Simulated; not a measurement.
# AlRu: a test of stability by relaxation, part 2 of 3

The task, for AlRu: disturb the structure and relax it again and break the symmetry and see whether a relaxation comes back.

DFT PBE, scalar-relativistic, plane waves, PAW. The steps go on from the part before.

## Step 5: Relaxation of the disturbed structure

Input file input.yaml:

```yaml
crystal:
  lattice:
    - [-2.9708517692, 2.9009755021, 3.1084690087]
    - [2.7428537104, -2.9986881208, 2.9781835686]
    - [3.1330951031, 3.1609314547, -3.2061816273]
  atoms:
    - { symbol: Al, position: [-0.0024060893, 0.5012851895, 0.5018428138] }
    - { symbol: Al, position: [0.4996350865, -0.0024568886, 0.4980082336] }
    - { symbol: Al, position: [0.4990128388, 0.5017765346, -0.00063216] }
    - { symbol: Al, position: [-0.0021549881, -0.0033206286, -0.0021960971] }
    - { symbol: Ru, position: [0.4996905752, 0.5010237048, 0.4989699622] }
    - { symbol: Ru, position: [0.0027053086, -0.0031580374, 0.4982805884] }
    - { symbol: Ru, position: [0.0035250683, 0.504795991, 0.0035445451] }
    - { symbol: Ru, position: [0.4999922, 5.41347e-05, 0.002182114] }
basis:
  ecutwfc: 420
kpoints:
  mp_grid: { grid: [8, 8, 8] }
hamiltonian:
  xc: pbe
scf:
  occupations: { method: gaussian, width: 0.15 }
output:
  forces: true
  stress: true
  eigenvalues: true
relax:
  adjacent_minimum: "off"
  f_tol: 0.01
  max_steps: 80
  cell: { stress_tol: 0.1 }
```

Command:

```bash
> dft run input.yaml --threads 2 --pin off --max-ram 5120MiB --backend cpu --events-out ev --progress --plain --runs-dir out
```

Log:

```text
Warning: RAYON_NUM_THREADS=2 ignored (pool sized by the plan → 2); use --threads N
Engine: dft, x86_64-unknown-linux-gnu
Pseudopotentials: kind: paw
Pseudopotential: Al, paw, valence charge 3, recommended cutoff 420 eV (normal), Al.paw
Pseudopotential: Ru, paw, valence charge 16, recommended cutoff 420 eV (normal), Ru.paw
Functional definition: PBE
  parameter kappa = 0.804
  parameter beta = 0.06672455060314922
  exchange = pbe_x(kappa = kappa, mu = beta*pi^2/3)
  correlation = pbe_c(beta = beta)
Crystal: 8 atoms, lattice volume = 108.140 Å³
Basis set: ecut = 420 eV, 2115 PW (Γ), exchange–correlation on 72×72×80 points (8 copies of the dense FFT grid, shifted against one another)
Bands: 46, of which v1, the nominal top of the filled ones, is band 38 counted from 1 (37 counted from 0)
Symmetry: 1 space group operations
Space group: P1 (ITA 1), of the structure as read, at distance tolerance 4.8e-5 Å
k-points: 260 of 512 (time reversal used)
Non-local potential: Al, projectors of the file, l = 0: 2, l = 1: 2, l = 2: 1
Non-local potential: Ru, projectors of the file, l = 0: 3, l = 1: 2, l = 2: 2, l = 3: 1
PAW form: soft (Blöchl's): semilocal exchange-correlation on the pseudo side does not see the compensation charge
PAW one-centre angular grid: Al, 110 points (default); XC on 64 Gauss nodes
PAW one-centre angular grid: Ru, 590 points (default); XC on 64 Gauss nodes
Initial density: superposition of atomic densities (neutral atoms: chi_scale 0, normalization atom), corrected by the library's trained network
Initial wavefunctions: pseudopotential atomic-orbital guess
Functional: x = pbe(κ = 0.804, μ = 0.2195149727645171), c = pbe(β = 0.06672455060314922)
SCF iter   1: F=—  HF=-25669.475462 eV  |F-HF|=—  |Δ(HF+E_count)|=         —  Δρ=3.15e-3  dr2=1.10e-2  ethr=1.77e-3  ⟨swp⟩=7.3  Hψ=47068  notcnv=0  defer=11
preconditioner: auto → Kerker (q_TF=auto, 2.573 Å⁻¹)  [metal: Δε(μ)=0.002 eV  Ē_g=5.815 eV  σ=0.150 eV  W_gap=0.01  n_scr=28 (ndim 8)  ℏωp=23.7 eV  f_vac=0.000  D(μ)=6.44/eV (n_scr^D=62)]
SCF iter   2: F=—  HF=-25669.474154 eV  |F-HF|=—  |Δ(HF+E_count)|=   1.31e-3  Δρ=1.50e-3  dr2=2.51e-3  ethr=1.44e-5  ⟨swp⟩=2.2  Hψ=18634  notcnv=0  defer=11
SCF iter   3: F=—  HF=-25669.473723 eV  |F-HF|=—  |Δ(HF+E_count)|=   4.31e-4  Δρ=2.64e-4  dr2=4.22e-5  ethr=3.30e-6  ⟨swp⟩=2.0  Hψ=17301  notcnv=0  defer=11
SCF iter   4: F=—  HF=-25669.473797 eV  |F-HF|=—  |Δ(HF+E_count)|=   7.43e-5  Δρ=6.35e-5  dr2=6.63e-6  ethr=5.55e-8  ⟨swp⟩=2.6  Hψ=21278  notcnv=0  defer=11
SCF iter   5: F=—  HF=-25669.473796 eV  |F-HF|=—  |Δ(HF+E_count)|=   1.19e-6  Δρ=1.46e-5  dr2=1.90e-7  ethr=8.72e-9  ⟨swp⟩=2.1  Hψ=16293  notcnv=0  defer=11
SCF iter   6: F=-25669.473796 eV  HF=-25669.473796 eV  |F-HF|=1.08e-8  |Δ(HF+E_count)|=   3.72e-8  Δρ=4.63e-6  dr2=2.04e-8  ethr=1.32e-10  ⟨swp⟩=8.7  Hψ=44069  notcnv=0
SCF 1 converged in 6 iterations: F = -25669.473796 eV  dr2 = 2.04e-8
relax step   1: F+E_penalty+E_count = -25669.47379565 eV  Δ(F+E_penalty+E_count) = +0.000e0 eV  max|allowed force component| = 3.238e-1 eV/Å  Δτ_max = 0.0000 Å  P = +2.098 GPa  Ω = 108.140 Å³  (6 SCF iters, dr2 threshold 1.00e-7 eV, accepted)
Crystal: 8 atoms, lattice volume = 107.450 Å³
Basis set: ecut = 420 eV, 2105 PW (Γ), exchange–correlation on 72×72×80 points (8 copies of the dense FFT grid, shifted against one another)
Initial density: handed on by an earlier stage of this run
Initial wavefunctions: those handed on with the density
iter 1 solved again at ethr=3.93e-5 eV; its pass at ethr=3.10e-3 eV (dr2=2.98e-2 eV) is discarded
SCF iter   1: F=—  HF=-25669.885153 eV  |F-HF|=—  |Δ(HF+E_count)|=         —  Δρ=6.67e-3  dr2=3.07e-2  ethr=3.93e-5  ⟨swp⟩=1.9  Hψ=63820  notcnv=0
preconditioner: auto → Kerker (q_TF=auto, 2.575 Å⁻¹)  [metal: Δε(μ)=0.008 eV  Ē_g=5.860 eV  σ=0.150 eV  W_gap=0.03  n_scr=34 (ndim 8)  ℏωp=23.8 eV  f_vac=0.000  D(μ)=6.90/eV (n_scr^D=78)]
SCF iter   2: F=—  HF=-25669.881515 eV  |F-HF|=—  |Δ(HF+E_count)|=   3.64e-3  Δρ=3.81e-3  dr2=1.12e-2  ethr=3.93e-5  ⟨swp⟩=1.0  Hψ=11960  notcnv=0
SCF iter   3: F=—  HF=-25669.879184 eV  |F-HF|=—  |Δ(HF+E_count)|=   2.33e-3  Δρ=5.40e-4  dr2=2.68e-4  ethr=1.47e-5  ⟨swp⟩=2.2  Hψ=18354  notcnv=0
SCF iter   4: F=—  HF=-25669.879197 eV  |F-HF|=—  |Δ(HF+E_count)|=   1.25e-5  Δρ=9.82e-5  dr2=6.83e-6  ethr=3.52e-7  ⟨swp⟩=2.4  Hψ=18463  notcnv=0
iter 5 did not close the SCF: its close was put off for the readings that it lacked (scf_convergence_deferred on its scf_iter line)
SCF iter   5: F=-25669.879196 eV  HF=-25669.879196 eV  |F-HF|=2.62e-8  |Δ(HF+E_count)|=   7.90e-7  Δρ=2.24e-5  dr2=2.82e-7  ethr=8.98e-9  ⟨swp⟩=2.1  Hψ=18491  notcnv=0
SCF iter   6: F=-25669.879196 eV  HF=-25669.879196 eV  |F-HF|=3.20e-9  |Δ(HF+E_count)|=   8.04e-9  Δρ=3.61e-6  dr2=1.08e-8  ethr=3.72e-10  ⟨swp⟩=3.9  Hψ=44294  notcnv=0
SCF 2 converged in 6 iterations: F = -25669.879196 eV  dr2 = 1.08e-8
relax step   2: F+E_penalty+E_count = -25669.87919582 eV  Δ(F+E_penalty+E_count) = -4.054e-1 eV  max|allowed force component| = 7.820e-2 eV/Å  Δτ_max = 0.0205 Å  P = +1.979 GPa  Ω = 107.450 Å³  energy of the carried Pulay correction = +2.973e-4 eV  (6 SCF iters, dr2 threshold 8.00e-7 eV, accepted)
Crystal: 8 atoms, lattice volume = 108.986 Å³
Basis set: ecut = 420 eV, 2123 PW (Γ), exchange–correlation on 72×72×80 points (8 copies of the dense FFT grid, shifted against one another)
iter 1 solved again at ethr=7.38e-6 eV; its pass at ethr=3.10e-3 eV (dr2=5.61e-3 eV) is discarded
SCF iter   1: F=—  HF=-25669.900370 eV  |F-HF|=—  |Δ(HF+E_count)|=         —  Δρ=2.46e-3  dr2=6.89e-3  ethr=7.38e-6  ⟨swp⟩=2.3  Hψ=58213  notcnv=0
preconditioner: auto → Kerker (q_TF=auto, 2.569 Å⁻¹)  [metal: Δε(μ)=0.001 eV  Ē_g=5.768 eV  σ=0.150 eV  W_gap=0.01  n_scr=42 (ndim 8)  ℏωp=23.6 eV  f_vac=0.000  D(μ)=7.07/eV (n_scr^D=78)]
SCF iter   2: F=—  HF=-25669.899163 eV  |F-HF|=—  |Δ(HF+E_count)|=   1.21e-3  Δρ=1.27e-3  dr2=1.75e-3  ethr=7.38e-6  ⟨swp⟩=1.9  Hψ=16363  notcnv=0
SCF iter   3: F=—  HF=-25669.898778 eV  |F-HF|=—  |Δ(HF+E_count)|=   3.85e-4  Δρ=2.38e-4  dr2=6.37e-5  ethr=2.31e-6  ⟨swp⟩=2.0  Hψ=15803  notcnv=0
SCF iter   4: F=—  HF=-25669.898827 eV  |F-HF|=—  |Δ(HF+E_count)|=   4.96e-5  Δρ=3.80e-5  dr2=1.25e-6  ethr=8.38e-8  ⟨swp⟩=2.2  Hψ=17062  notcnv=0
iter 5 did not close the SCF: its close was put off for the readings that it lacked (scf_convergence_deferred on its scf_iter line)
SCF iter   5: F=-25669.898827 eV  HF=-25669.898827 eV  |F-HF|=1.24e-8  |Δ(HF+E_count)|=   1.58e-7  Δρ=7.16e-6  dr2=4.04e-8  ethr=1.65e-9  ⟨swp⟩=2.3  Hψ=20143  notcnv=0
SCF iter   6: F=-25669.898827 eV  HF=-25669.898827 eV  |F-HF|=1.18e-9  |Δ(HF+E_count)|=   5.26e-9  Δρ=1.62e-6  dr2=2.42e-9  ethr=5.31e-11  ⟨swp⟩=3.0  Hψ=36511  notcnv=0
SCF 3 converged in 6 iterations: F = -25669.898827 eV  dr2 = 2.42e-9
relax step   3: F+E_penalty+E_count = -25669.89882729 eV  Δ(F+E_penalty+E_count) = -1.963e-2 eV  max|allowed force component| = 1.649e-2 eV/Å  Δτ_max = 0.0063 Å  P = -1.005 GPa  Ω = 108.986 Å³  energy of the carried Pulay correction = -3.624e-4 eV  (6 SCF iters, dr2 threshold 8.00e-7 eV, accepted)
Crystal: 8 atoms, lattice volume = 108.443 Å³
iter 1 solved again at ethr=1.21e-6 eV; its pass at ethr=3.10e-3 eV (dr2=9.23e-4 eV) is discarded
SCF iter   1: F=—  HF=-25669.901690 eV  |F-HF|=—  |Δ(HF+E_count)|=         —  Δρ=9.78e-4  dr2=1.01e-3  ethr=1.21e-6  ⟨swp⟩=2.0  Hψ=50878  notcnv=0
preconditioner: auto → Kerker (q_TF=auto, 2.571 Å⁻¹)  [metal: Δε(μ)=0.029 eV  Ē_g=5.812 eV  σ=0.150 eV  W_gap=0.11  n_scr=42 (ndim 8)  ℏωp=23.7 eV  f_vac=0.000  D(μ)=7.03/eV (n_scr^D=78)]
SCF iter   2: F=—  HF=-25669.901515 eV  |F-HF|=—  |Δ(HF+E_count)|=   1.75e-4  Δρ=5.12e-4  dr2=2.43e-4  ethr=1.21e-6  ⟨swp⟩=2.0  Hψ=17135  notcnv=0
SCF iter   3: F=—  HF=-25669.901534 eV  |F-HF|=—  |Δ(HF+E_count)|=   1.97e-5  Δρ=8.62e-5  dr2=5.81e-6  ethr=3.20e-7  ⟨swp⟩=2.0  Hψ=16745  notcnv=0
iter 4 did not close the SCF: its close was put off for the readings that it lacked (scf_convergence_deferred on its scf_iter line)
SCF iter   4: F=-25669.901533 eV  HF=-25669.901534 eV  |F-HF|=4.78e-8  |Δ(HF+E_count)|=   7.87e-7  Δρ=1.48e-5  dr2=1.86e-7  ethr=7.65e-9  ⟨swp⟩=2.2  Hψ=16957  notcnv=0
iter 5 did not close the SCF: its close was put off for the readings that it lacked (scf_convergence_deferred on its scf_iter line)
SCF iter   5: F=-25669.901534 eV  HF=-25669.901534 eV  |F-HF|=6.90e-9  |Δ(HF+E_count)|=   2.16e-8  Δρ=3.52e-6  dr2=1.29e-8  ethr=2.45e-10  ⟨swp⟩=2.5  Hψ=20118  notcnv=0
SCF iter   6: F=-25669.901534 eV  HF=-25669.901534 eV  |F-HF|=2.33e-10  |Δ(HF+E_count)|=   2.54e-9  Δρ=7.55e-7  dr2=4.46e-10  ethr=1.70e-11  ⟨swp⟩=1.9  Hψ=32082  notcnv=0
the search or the solves at the SCF's close seem to have found levels that the self-consistency loop had missed (the run counts 1). By its estimate they hold under 1e-12 electrons; where the run keeps them, the occupations were computed again with them
SCF 4 converged in 6 iterations: F = -25669.901534 eV  dr2 = 4.46e-10
relax step   4: F+E_penalty+E_count = -25669.90153351 eV  Δ(F+E_penalty+E_count) = -2.706e-3 eV  max|allowed force component| = 1.443e-3 eV/Å  Δτ_max = 0.0054 Å  P = +0.001 GPa  Ω = 108.443 Å³  energy of the carried Pulay correction = -1.300e-4 eV  (6 SCF iters, dr2 threshold 8.00e-7 eV, accepted)
Basis set: ecut = 420 eV, 2123 PW (Γ), exchange–correlation on 72×72×72 points (8 copies of the dense FFT grid, shifted against one another)
Initial wavefunctions: pseudopotential atomic-orbital guess (no wavefunctions were taken with the density)
iter 1 solved again at ethr=1.59e-7 eV; its pass at ethr=3.10e-3 eV (dr2=1.21e-4 eV) is discarded
SCF iter   1: F=—  HF=-25669.902328 eV  |F-HF|=—  |Δ(HF+E_count)|=         —  Δρ=2.24e-4  dr2=4.09e-6  ethr=1.59e-7  ⟨swp⟩=3.0  Hψ=71872  notcnv=0
preconditioner: auto → Kerker (q_TF=auto, 2.571 Å⁻¹)  [metal: Δε(μ)=0.026 eV  Ē_g=5.811 eV  σ=0.150 eV  W_gap=0.10  n_scr=42 (ndim 8)  ℏωp=23.7 eV  f_vac=0.000  D(μ)=7.03/eV (n_scr^D=78)]
SCF iter   2: F=—  HF=-25669.902554 eV  |F-HF|=—  |Δ(HF+E_count)|=   2.26e-4  Δρ=1.11e-4  dr2=8.56e-7  ethr=5.38e-9  ⟨swp⟩=1.9  Hψ=19327  notcnv=0
SCF iter   3: F=—  HF=-25669.902568 eV  |F-HF|=—  |Δ(HF+E_count)|=   1.42e-5  Δρ=1.02e-5  dr2=1.54e-8  ethr=1.13e-9  ⟨swp⟩=2.9  Hψ=22825  notcnv=0
iter 4 did not close the SCF: its close was put off for the readings that it lacked (scf_convergence_deferred on its scf_iter line)
SCF iter   4: F=-25669.902568 eV  HF=-25669.902568 eV  |F-HF|=1.64e-10  |Δ(HF+E_count)|=   1.05e-7  Δρ=6.82e-7  dr2=2.01e-10  ethr=2.02e-11  ⟨swp⟩=2.0  Hψ=17580  notcnv=0
iter 5 did not close the SCF: its close was put off for the readings that it lacked (scf_convergence_deferred on its scf_iter line)
SCF iter   5: F=-25669.902568 eV  HF=-25669.902568 eV  |F-HF|=0.00e0  |Δ(HF+E_count)|=  2.15e-10  Δρ=1.45e-7  dr2=1.56e-11  ethr=1.00e-12  ⟨swp⟩=1.1  Hψ=12003  notcnv=0
SCF iter   6: F=-25669.902568 eV  HF=-25669.902568 eV  |F-HF|=3.64e-12  |Δ(HF+E_count)|=  3.64e-12  Δρ=3.28e-8  dr2=1.06e-12  ethr=1.00e-12  ⟨swp⟩=2.9  Hψ=36398  notcnv=0
SCF 5 converged in 6 iterations: F = -25669.902568 eV  dr2 = 1.06e-12
relax step   5: F+E_penalty+E_count = -25669.90256811 eV  Δ(F+E_penalty+E_count) = -1.035e-3 eV  max|allowed force component| = 1.445e-3 eV/Å  Δτ_max = 0.0000 Å  P = +0.024 GPa  Ω = 108.443 Å³  stress off target by 5.85e-2 GPa  SCF on the basis re-selected at this cell (its energy is not comparable with the rows above)  (6 SCF iters)
basis re-selected at this cell: Δ(F+E_penalty+E_count) = -1.035e-3 eV, ΔP = +0.023 GPa vs the last step (what re-selecting the basis moved, of the pressure what is left beyond the Pulay correction that the steps carried, after the strain that the cell walked since its last selection, with what the two solves' SCF thresholds leave and, on support functions, any second-order correction that the steps lacked; it is no measure of the basis error at this ecutwfc). The dense FFT grid was sized anew with the basis: this SCF ran on 36×36×36 points, the steps before it on 36×36×40, so part of this shift can come from that change (see relax.cell in the input reference). This SCF's stress stands 5.85e-2 GPa from its target on what of the cell is left free (relax.cell.stress_tol is 1.00e-1 GPa) and its largest allowed force component is 1.45e-3 eV/Å (relax.f_tol is 1.00e-2 eV/Å): within both
SCF converged after 6 iterations
Free energy (F): -25669.902568 eV
Harris-Foulkes:  -25669.902568 eV  (|F-HF|=3.64e-12)
Internal energy: -25669.823444 eV  (E = F + TS)
E sigma→0 (E₀):  -25669.863006 eV
Entropy (-TS):   -0.079124 eV (-9.890 meV/atom)
Fermi energy:    15.889122 eV
--- Per-component energies (eV) ---
  E_band       = -495.728852
  E_kinetic    = 2170.612597
  E_local      = -7240.195771  (includes V_loc(G=0)·N_el)
  E_nonlocal   = 1418.261181
  E_hartree    = 2572.275004
  E_xc         = -927.956676
  E_vxc        = -1081.645318  (∫ρ·V_xc dr)
  E_paw        = -15716.703984  (= ΣΔE_a)
  E_vpaw       = -907.310852  (= ΣTr[D̂ρ^β])
  E_aug_tail   = -0.000678  (compensation charges beyond the density's cutoff)
  E_ewald      = -7946.115117
  E_smearing   = -0.079124  (= −TS)
  E_closure    = -0.000000  (closes the sum)
  Σ components = -25669.902568   (vs F -25669.902568, Δ=0.00e0)
--- Forces (eV/Å), atoms counted from 1 ---
  atom   1  Al    -0.00119059    -0.00144521    -0.00054066
  atom   2  Al     0.00073259    -0.00036868    -0.00099605
  atom   3  Al    -0.00069694    -0.00070475    -0.00052296
  atom   4  Al     0.00101812     0.00055716     0.00034582
  atom   5  Ru     0.00041132     0.00081744     0.00087707
  atom   6  Ru     0.00007837     0.00050752    -0.00019367
  atom   7  Ru    -0.00004298     0.00014814     0.00113932
  atom   8  Ru    -0.00030987     0.00048838    -0.00010887
  max |Σ_I F_I| component: 7.62e-9 eV/Å
--- Stress (GPa, compression-positive) ---
        0.039688      -0.012805       0.022249
       -0.012805       0.013448      -0.007034
        0.022249      -0.007034       0.018775
  P = ⅓ Tr σ = 0.0240 GPa (0.240 kbar)
--- Band table (eV; the first three rows and the last of 260) ---
  k-point 0: bands = ["-55.9155", "-55.8864", "-55.8863", "-55.8863", "-26.0424", "-26.0424", "-26.0423", "-26.0423", "-26.0423", "-26.0423", "-25.8680", "-25.8680", "-25.8678", "-25.8339", "-25.8339", "-25.8338", "6.2863", "9.9071", "9.9076", "9.9077", "12.3744", "12.3744", "12.8637", "12.8642", "12.8643", "14.5209", "14.5209", "14.5212", "14.5218", "14.5230", "14.5236", "14.7305", "14.7308", "14.7309", "14.7313", "14.7321", "14.7322", "16.0486", "16.0498", "16.0499", "17.3787", "17.3795", "17.3797", "21.1009", "21.1026", "21.1030"]
  k-point 1: bands = ["-55.9144", "-55.8874", "-55.8864", "-55.8863", "-26.0425", "-26.0424", "-26.0364", "-26.0358", "-26.0344", "-26.0343", "-25.8753", "-25.8746", "-25.8667", "-25.8418", "-25.8416", "-25.8352", "6.4342", "9.9410", "9.9707", "9.9713", "12.4254", "12.4281", "12.5895", "12.7985", "12.7990", "13.9014", "13.9018", "13.9915", "13.9918", "14.3781", "14.4806", "14.7471", "14.7767", "15.2831", "15.2835", "15.3493", "15.3500", "15.8586", "15.9377", "15.9938", "17.4855", "17.4864", "17.5514", "21.2452", "21.2473", "21.2750"]
  k-point 2: bands = ["-55.9112", "-55.8906", "-55.8864", "-55.8864", "-26.0428", "-26.0428", "-26.0193", "-26.0170", "-26.0117", "-26.0116", "-25.8960", "-25.8937", "-25.8642", "-25.8641", "-25.8630", "-25.8389", "6.8672", "9.8639", "10.1428", "10.1434", "12.1380", "12.4994", "12.4997", "12.5529", "12.5876", "13.2518", "13.2522", "13.8696", "13.8700", "14.0274", "14.3692", "14.8030", "14.9085", "15.3318", "15.4510", "15.4512", "15.6697", "15.8389", "15.9785", "15.9791", "17.8282", "17.8286", "17.9958", "20.9256", "21.3313", "21.3922"]
  k-point 259: bands = ["-55.9007", "-55.9007", "-55.9007", "-55.8720", "-26.0674", "-26.0673", "-26.0673", "-26.0210", "-26.0209", "-26.0209", "-25.8511", "-25.8511", "-25.8511", "-25.8511", "-25.8510", "-25.8510", "10.1072", "10.1073", "10.1076", "10.4129", "10.4132", "10.4146", "11.3153", "11.3154", "11.3160", "13.1609", "13.1610", "13.1615", "14.2985", "14.2986", "14.2988", "14.2991", "14.3006", "14.3008", "16.2968", "16.2973", "16.2975", "17.4695", "17.4705", "18.1215", "18.1220", "18.1241", "18.3812", "19.9727", "19.9733", "19.9761"]
--- Relaxed structure (4 steps of the walk, 4 accepted, 1 SCFs on fresh bases) ---
  F+E_penalty+E_count = -25669.90256811 eV   max|allowed force component| = 1.445e-3 eV/Å   (the final SCF, on the basis selected at the relaxed cell)
  cell:  # Å, volume = 108.4425 Å³
    - [-3.003922655529793, 3.004211662500039, 3.0045433022826904]
    - [3.003379382074789, -3.004039669969435, 3.0038284706791583]
    - [3.0042349909879644, 3.0043526376774903, -3.004371699743302]
  atoms:
    - { symbol: Al, position: [4.7367531356044304e-5, 0.5000860209868739, 0.5001331869589294] }
    - { symbol: Al, position: [0.5000474338089081, -2.7601640784457365e-5, 0.49996974418073814] }
    - { symbol: Al, position: [0.5000212720260143, 0.5000818638332589, 4.1474752384137824e-5] }
    - { symbol: Al, position: [-7.475395857764453e-5, -0.00011948108449944417, -0.00012082101019545181] }
    - { symbol: Ru, position: [0.49990882252648605, 0.49991293450136987, 0.4999331867815129] }
    - { symbol: Ru, position: [4.715228666993254e-5, 3.513387184941874e-5, 0.49998558718295677] }
    - { symbol: Ru, position: [-3.3232668048832625e-5, 0.4999550073610097, 3.75140681621468e-5] }
    - { symbol: Ru, position: [0.5000359384471917, 7.612217092189955e-5, 2.012708551134434e-5] }
```

Wall time 4.6 min (2 threads of Oxide Virtual Turin-like (Zen 5), shared host); peak memory 1.1 GiB.

The steps of the relaxation:

| step | E - E(step 1) (eV/cell) | largest force component (eV/Å) | pressure (GPa) | volume (Å³) |
| --- | --- | --- | --- | --- |
| 1 | 0.0000 | 0.3238 | 2.10 | 108.14 |
| 2 | -0.4054 | 0.0782 | 1.98 | 107.45 |
| 3 | -0.4250 | 0.0165 | -1.00 | 108.99 |
| 4 | -0.4277 | 0.0014 | 0.00 | 108.44 |
| 5 | -0.4288 | 0.0014 | 0.02 | 108.44 |

Step 1 is the start. Step 5 repeats the geometry before it on a plane-wave basis chosen anew for that cell, so its energy need not be comparable with the rows above.

|  | before | after | change |
| --- | --- | --- | --- |
| a (Å) | 5.187 | 5.203 | +0.3 % |
| b (Å) | 5.038 | 5.203 | +3.3 % |
| c (Å) | 5.485 | 5.204 | -5.1 % |
| α (°) | 112.18 | 109.48 | -2.4 % |
| β (°) | 110.80 | 109.47 | -1.2 % |
| γ (°) | 106.88 | 109.47 | +2.4 % |
| volume (Å³/atom) | 13.52 | 13.56 | +0.3 % |
| shortest distance (Å) | 2.497 | 2.601 | +4.2 % |
| space group (0.01 Å) | P1 | Pm-3m | changed |

(Part 2 of 3 ends here.)
